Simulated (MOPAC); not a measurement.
**C3H7I (2-iodopropane): PM6-D3**

What is the adiabatic ionisation energy of C3H7I (2-iodopropane) at PM6-D3? 

The calculation is run with MOPAC 23.2.5.

8 further runs of the same task are left out: 8 set aside as unsound or not needed.

**What was measured.**

CRC Handbook of Chemistry and Physics quotes, for the gas at 298.15 K: heat of formation -9.6 kcal/mol.

The runs below are set against these values where they give the same quantity.

### Step 1. The structure to begin with

C3H7I: 11 atoms, total charge 0, spin state singlet. SMILES: `CC(C)I`. All atoms were displaced at random from a relaxed shape. The run starts from this shape.

Bond lengths: C1–C2 1.513 Å, C2–C3 1.520 Å, C2–I4 2.193 Å, C1–H5 1.087 Å, C1–H6 1.106 Å, C1–H7 1.093 Å, C2–H8 1.082 Å, C3–H9 1.087 Å, C3–H10 1.083 Å, C3–H11 1.096 Å. Some angles: C1–C2–C3 112.9°, C1–C2–I4 109.3°, C3–C2–I4 109.1°, C1–C2–H8 109.1°, C3–C2–H8 111.4°, I4–C2–H8 104.7°, C2–C1–H5 112.5°, C2–C1–H6 110.0°, C2–C1–H7 107.9°, C2–C3–H9 110.7°.

### Step 2. A structure relaxation at PM6-D3

File run.mop:

```
PM6-D3 DISP CYCLES=300 GRADIENTS GNORM=0.02 BONDS THREADS=1 AUX(PRECISION=6)
PM6-D3 optimise

C      0.017486     0.877875    -0.956175
C     -0.214367    -0.443444    -0.256043
C      0.406010    -0.495919     1.130382
I     -2.370243    -0.807210    -0.090362
H     -0.440889     0.912667    -1.940752
H     -0.370652     1.707209    -0.336072
H      1.096987     1.018412    -1.057909
H      0.151375    -1.245410    -0.883008
H      0.006233     0.293537     1.761129
H      0.195959    -1.456281     1.584038
H      1.488516    -0.360175     1.022363
```

Launch:

```
mopac run.mop
```

run.out:

```text
MOPAC v23.2.5
PM6-D3 CALCULATION RESULTS
[...]
 *  GNORM      - EXIT WHEN GRADIENT NORM DROPS BELOW 0.020
[...]
           Empirical Formula: C3 H7 I  =    11 atoms
      MOLECULAR POINT GROUP   :   Cs
[...]
 CYCLE:     1 TIME:   0.008 TIME LEFT:  2.00D  GRAD.:    39.797 HEAT: -7.923280
[...]
 CYCLE:    44 TIME:   0.000 TIME LEFT:  2.00D  GRAD.:     0.020 HEAT: -9.349543
[...]
     SCF FIELD WAS ACHIEVED
[...]
                              SUM =         -9.34954 KCAL/MOL = FINAL HEAT OF FORMATION
          TOTAL ENERGY            =       -711.90549 EV
          ELECTRONIC ENERGY       =      -2346.85514 EV
          CORE-CORE REPULSION     =       1634.94964 EV
          COSMO AREA              =        126.69 SQUARE ANGSTROMS
          COSMO VOLUME            =        119.28 CUBIC ANGSTROMS
          GRADIENT NORM           =          0.01994          =       0.00601 PER ATOM
          IONIZATION POTENTIAL    =          9.565652 EV
          HOMO LUMO ENERGIES (EV) =         -9.566 -0.617
          NO. OF FILLED LEVELS    =         13
          MOLECULAR WEIGHT        =        169.9928         POINT GROUP:  Cs
[...]
                             CARTESIAN COORDINATES
   1    C        0.020377704     0.881179037    -0.952309140
   2    C       -0.195124291    -0.440354433    -0.256998269
   3    C        0.409474905    -0.504738445     1.123850866
   4    I       -2.378994879    -0.806211960    -0.092027162
   5    H       -0.448877865     0.913226746    -1.945966801
   6    H       -0.386786385     1.727944983    -0.380918709
   7    H        1.093606227     1.078017077    -1.093974700
   8    H        0.139061227    -1.290996538    -0.887414781
   9    H        0.018687169     0.277599992     1.790579694
  10    H        0.220990416    -1.467910989     1.619188259
  11    H        1.500681753    -0.370747034     1.079479152
           Empirical Formula: C3 H7 I  =    11 atoms
[...]
              NET ATOMIC CHARGES AND DIPOLE CONTRIBUTIONS
  ATOM NO.   TYPE          CHARGE      No. of ELECS.   s-Pop       p-Pop       d-Pop
    1          C          -0.507591        4.5076     1.08748     3.42012
    2          C           0.051539        3.9485     1.09574     2.85272
    3          C          -0.507579        4.5076     1.08748     3.42009
    4          I          -0.209659        7.2097     1.98568     5.21963     0.00436
    5          H           0.173970        0.8260     0.82603
    6          H           0.175643        0.8244     0.82436
    7          H           0.163281        0.8367     0.83672
    8          H           0.147508        0.8525     0.85249
    9          H           0.175660        0.8243     0.82434
   10          H           0.173938        0.8261     0.82606
   11          H           0.163290        0.8367     0.83671
 DIPOLE           X         Y         Z       TOTAL
 POINT-CHG.     2.932     0.654    -0.113     3.006
 HYBRID        -0.448     0.020     0.097     0.459
 SUM            2.483     0.674    -0.016     2.573
[...]
 * JOB ENDED NORMALLY *
[...]
```

Wall time 0.1 s (1 thread of Intel Xeon 6975P-C (Granite Rapids), shared host).

Step by step:

| step | energy from the first frame kept (eV) | largest force (eV/Å) |
| --- | --- | --- |
| 0 | 0.0000 | 0.8662 |
| 2 | -0.0379 | 0.9748 |
| 4 | -0.0503 | 0.4012 |
| 6 | -0.0597 | 0.1622 |
| 8 | -0.0608 | 0.1030 |
| 10 | -0.0613 | 0.0421 |
| 12 | -0.0616 | 0.0320 |
| 14 | -0.0617 | 0.0180 |
| 16 | -0.0617 | 0.0157 |
| 18 | -0.0618 | 0.0122 |
| 20 | -0.0618 | 0.0061 |
| 22 | -0.0618 | 0.0021 |
| 24 | -0.0618 | 0.0023 |
| 26 | -0.0618 | 0.0027 |
| 28 | -0.0618 | 0.0192 |
| 30 | -0.0618 | 0.0024 |
| 32 | -0.0618 | 0.0022 |
| 34 | -0.0618 | 0.0025 |
| 36 | -0.0618 | 0.0011 |
| 38 | -0.0618 | 0.0008 |
| 40 | -0.0618 | 0.0004 |
| 42 | -0.0618 | 0.0006 |
| 43 | -0.0618 | 0.0005 |

After the run. Bond lengths: C1–C2 1.509 Å, C2–C3 1.509 Å, C2–I4 2.220 Å, C1–H5 1.099 Å, C1–H6 1.100 Å, C1–H7 1.100 Å, C2–H8 1.110 Å, C3–H9 1.100 Å, C3–H10 1.099 Å, C3–H11 1.100 Å. Some angles: C1–C2–C3 113.7°, C1–C2–I4 108.6°, C3–C2–I4 108.6°, C1–C2–H8 111.5°, C3–C2–H8 111.5°, I4–C2–H8 102.2°, C2–C1–H5 112.4°, C2–C1–H6 112.5°, C2–C1–H7 110.8°, C2–C3–H9 112.5°.

### Step 3. The doublet cation: a geometry optimisation at PM6-D3

File calc.mop:

```
PM6-D3 UHF DISP CYCLES=300 CHARGE=1 GNORM=0.05 DOUBLET AUX(PRECISION=6) T=10M THREADS=1
optimise of C3H7I

C 0.020378 1 0.881179 1 -0.952309 1
C -0.195124 1 -0.440354 1 -0.256998 1
C 0.409475 1 -0.504738 1 1.123851 1
I -2.378995 1 -0.806212 1 -0.092027 1
H -0.448878 1 0.913227 1 -1.945967 1
H -0.386786 1 1.727945 1 -0.380919 1
H 1.093606 1 1.078017 1 -1.093975 1
H 0.139061 1 -1.290997 1 -0.887415 1
H 0.018687 1 0.277600 1 1.790580 1
H 0.220990 1 -1.467911 1 1.619188 1
H 1.500682 1 -0.370747 1 1.079479 1
```

Launch:

```
mopac calc.mop
```

calc.out:

```text
MOPAC v23.2.5
PM6-D3 CALCULATION RESULTS
[...]
 *  GNORM      - EXIT WHEN GRADIENT NORM DROPS BELOW 0.050
[...]
           Empirical Formula: C3 H7 I  =    11 atoms
      MOLECULAR POINT GROUP   :   Cs
[...]
 CYCLE:     1 TIME:   0.008 TIME LEFT: 10.00M  GRAD.:    65.738 HEAT:  199.4535
[...]
 CYCLE:    95 TIME:   0.000 TIME LEFT: 10.00M  GRAD.:     0.049 HEAT:  194.3944
[...]
     SCF FIELD WAS ACHIEVED
[...]
                              SUM =        194.39423 KCAL/MOL = FINAL HEAT OF FORMATION
          TOTAL ENERGY            =       -703.07166 EV
          ELECTRONIC ENERGY       =      -2320.27260 EV
          CORE-CORE REPULSION     =       1617.20094 EV
          COSMO AREA              =        128.21 SQUARE ANGSTROMS
          COSMO VOLUME            =        120.93 CUBIC ANGSTROMS
          GRADIENT NORM           =          0.04947          =       0.01492 PER ATOM
          IONIZATION POTENTIAL    =         15.132884 EV
          ALPHA SOMO LUMO (EV)    =        -16.041 -6.213
          BETA  SOMO LUMO (EV)    =        -15.133 -7.936
          NO. OF ALPHA ELECTRONS  =         13
          NO. OF BETA  ELECTRONS  =         12
          MOLECULAR WEIGHT        =        169.9928         POINT GROUP:  C1
[...]
              NET ATOMIC CHARGES AND DIPOLE CONTRIBUTIONS
  ATOM NO.   TYPE          CHARGE      No. of ELECS.   s-Pop       p-Pop       d-Pop
    1          C          -0.617248        4.6172     1.09506     3.52219
    2          C           0.372480        3.6275     1.15202     2.47550
    3          C          -0.630527        4.6305     1.09552     3.53500
    4          I           0.325337        6.6747     1.99230     4.67846     0.00390
    5          H           0.219153        0.7808     0.78085
    6          H           0.227086        0.7729     0.77291
    7          H           0.243725        0.7563     0.75627
    8          H           0.163698        0.8363     0.83630
    9          H           0.224512        0.7755     0.77549
   10          H           0.222126        0.7779     0.77787
   11          H           0.249656        0.7503     0.75034
 DIPOLE           X         Y         Z       TOTAL
 POINT-CHG.     5.969     1.317    -0.396     6.126
 HYBRID        -0.525     0.004     0.125     0.540
 SUM            5.444     1.321    -0.271     5.609
[...]
                    (S**2)  =    0.781435
[...]
 * JOB ENDED NORMALLY *
[...]
```

Wall time 0.32 s (1 thread of Intel Xeon 6975P-C (Granite Rapids), shared host).

Steps, from the record of the run:

| step | energy from the first frame kept (eV) | largest force (eV/Å) |
| --- | --- | --- |
| 0 | 0.0000 | 2.1368 |
| 4 | -0.1565 | 0.9645 |
| 8 | -0.1931 | 0.1542 |
| 12 | -0.1981 | 0.0478 |
| 16 | -0.1985 | 0.0188 |
| 20 | -0.1987 | 0.0156 |
| 24 | -0.1992 | 0.0127 |
| 28 | -0.2104 | 0.0552 |
| 32 | -0.2136 | 0.0444 |
| 36 | -0.2170 | 0.0193 |
| 40 | -0.2179 | 0.0146 |
| 44 | -0.2184 | 0.0107 |
| 48 | -0.2188 | 0.0062 |
| 52 | -0.2189 | 0.0016 |
| 56 | -0.2189 | 0.0015 |
| 60 | -0.2190 | 0.0025 |
| 64 | -0.2190 | 0.0025 |
| 68 | -0.2191 | 0.0025 |
| 72 | -0.2191 | 0.0013 |
| 76 | -0.2192 | 0.0012 |
| 80 | -0.2192 | 0.0013 |
| 84 | -0.2193 | 0.0108 |
| 88 | -0.2193 | 0.0014 |
| 92 | -0.2194 | 0.0014 |
| 94 | -0.2194 | 0.0011 |

After the run. Bond lengths: C1–C2 1.469 Å, C2–C3 1.473 Å, C2–I4 2.455 Å, C1–H5 1.106 Å, C1–H6 1.108 Å, C1–H7 1.119 Å, C2–H8 1.111 Å, C3–H9 1.107 Å, C3–H10 1.107 Å, C3–H11 1.121 Å. Some angles: C1–C2–C3 119.3°, C1–C2–I4 105.1°, C3–C2–I4 98.4°, C1–C2–H8 116.3°, C3–C2–H8 116.3°, I4–C2–H8 94.9°, C2–C1–H5 115.4°, C2–C1–H6 115.5°, C2–C1–H7 110.1°, C2–C3–H9 115.8°.

### Step 4. Summary of results

Level: PM6-D3.

| quantity | value |
| --- | --- |
| run 1, PM6-D3: total energy at the end | -26.16204 Eh |
| run 1, PM6-D3: dipole moment | 2.57 D |
| run 1, PM6-D3: HOMO energy | -9.57 eV |
| run 1, PM6-D3: LUMO energy | -0.62 eV |
| run 1, PM6-D3: HOMO–LUMO gap | 8.95 eV |
| run 1, PM6-D3: dispersion energy | -11.16 kJ/mol |
| run 1, PM6-D3: heat of formation | -9.3 kcal/mol |
| doublet cation: total energy at the end | -25.83741 Eh |
| doublet cation: HOMO energy (over α and β) | -15.13 eV |
| doublet cation: LUMO energy (over α and β) | -7.94 eV |
| doublet cation: dispersion energy | -11.03 kJ/mol |
| doublet cation: heat of formation | 194.4 kcal/mol |
| doublet cation: ⟨S²⟩ | 0.781 |
| adiabatic ionisation energy (to the doublet cation, no zero-point term) | 8.835 eV |

The adiabatic ionisation energy (to the doublet cation, no zero-point term) is 8.84 eV (852 kJ/mol). The optimisation (run 1, PM6-D3) took 43 steps and changed the energy by -0.062 eV. The measured heat of formation at 298 K is -9.6 kcal/mol (CRC Handbook of Chemistry and Physics); the method is off by +0.3 kcal/mol. The optimisation (doublet cation) took 94 steps and changed the energy by -0.219 eV.
